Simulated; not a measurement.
**The first electron to leave Hg**

Aim: remove one electron from each of the outer sub-shells of Hg ([Hg]) in turn, let the ion relax, and find the cheapest removal. The parent's configuration is the lowest that an earlier search found at this level.

Method: scalar-relativistic Kohn-Sham, LDA (Slater exchange, Perdew-Wang correlation), spin-polarised, spherical densities, finite nucleus; open shells are filled with parallel spins first. Code: a radial shooting solver on a logarithmic mesh, Libxc functionals.

2 further runs of the same task are left out: 2 set aside as unsound or not needed.

## (1) Starting point

- element: mercury (Z = 80)
- charge: 0
- electrons: 80
- configuration: [Hg]
- nuclear rms radius: 5.4648 fm

Outer shells as boxes (Hund's rule):

Hg
```
[Xe] core
4f [↑↓][↑↓][↑↓][↑↓][↑↓][↑↓][↑↓]
5d [↑↓][↑↓][↑↓][↑↓][↑↓]
6s [↑↓]
```

## (2) The parent, Hg

Settings of this run:

```text
Z 80
configuration [Hg]
relativity scalar-relativistic
functional lda,pw
spin polarised
nucleus finite rms 5.4648 fm
c 137.035999084
```

## (3) Remove 6s: [Xe] 4f14 5d10 6s1

Changes since step 2:

```diff
@@ -1,3 +1,3 @@
 Z 80
-configuration [Hg]
+configuration [Xe] 4f14 5d10 6s1
 relativity scalar-relativistic
```

## (4) Remove 5d: [Xe] 4f14 5d9 6s2

Settings of this run:

```text
Z 80
configuration [Xe] 4f14 5d9 6s2
relativity scalar-relativistic
functional lda,pw
spin polarised
nucleus finite rms 5.4648 fm
c 137.035999084
```

## (5) Remove 5p: [Kr] 4d10 4f14 5s2 5p5 5d10 6s2

Settings of this run:

```text
Z 80
configuration [Kr] 4d10 4f14 5s2 5p5 5d10 6s2
relativity scalar-relativistic
functional lda,pw
spin polarised
nucleus finite rms 5.4648 fm
c 137.035999084
```

## (6) Remove 4f: [Xe] 4f13 5d10 6s2

Settings of this run:

```text
Z 80
configuration [Xe] 4f13 5d10 6s2
relativity scalar-relativistic
functional lda,pw
spin polarised
nucleus finite rms 5.4648 fm
c 137.035999084
```

## (7) Ion rearranged (move 6s to 6p after a removal): [Xe] 4f14 5d10 6p1

Settings of this run:

```text
Z 80
configuration [Xe] 4f14 5d10 6p1
relativity scalar-relativistic
functional lda,pw
spin polarised
nucleus finite rms 5.4648 fm
c 137.035999084
```

What does the calculation give? Wanted: for each run, case; final configuration; Δ-SCF; −ε of the level emptied.

The runs gave:

```
                                          case              final configuration  Δ-SCF (eV)  −ε of the level emptied (eV)
                                     remove 6s               [Xe] 4f14 5d10 6s1      10.861                         7.122
                                     remove 5d                [Xe] 4f14 5d9 6s2      15.592                        10.074
ion rearranged (move 6s to 6p after a removal)               [Xe] 4f14 5d10 6p1      18.388                             -
                                     remove 5p  [Kr] 4d10 4f14 5s2 5p5 5d10 6s2      73.325                        66.769
                                     remove 4f               [Xe] 4f13 5d10 6s2      108.38                        96.340
```

The 6s electron leaves first, at 10.861 eV; the next cheapest, 5d, costs 15.592 eV. 6s is also the highest occupied level of the parent. NIST lists 10.438 eV (measured), between the same two configurations. 

**Sources of the measured values.**

From NIST: ionisation energy of Hg 10.4375 eV.

Time and hardware: 6 timed runs behind this needed 0.29 to 3.8 s of wall time each (median 0.3 s), on one thread (processor not recorded).
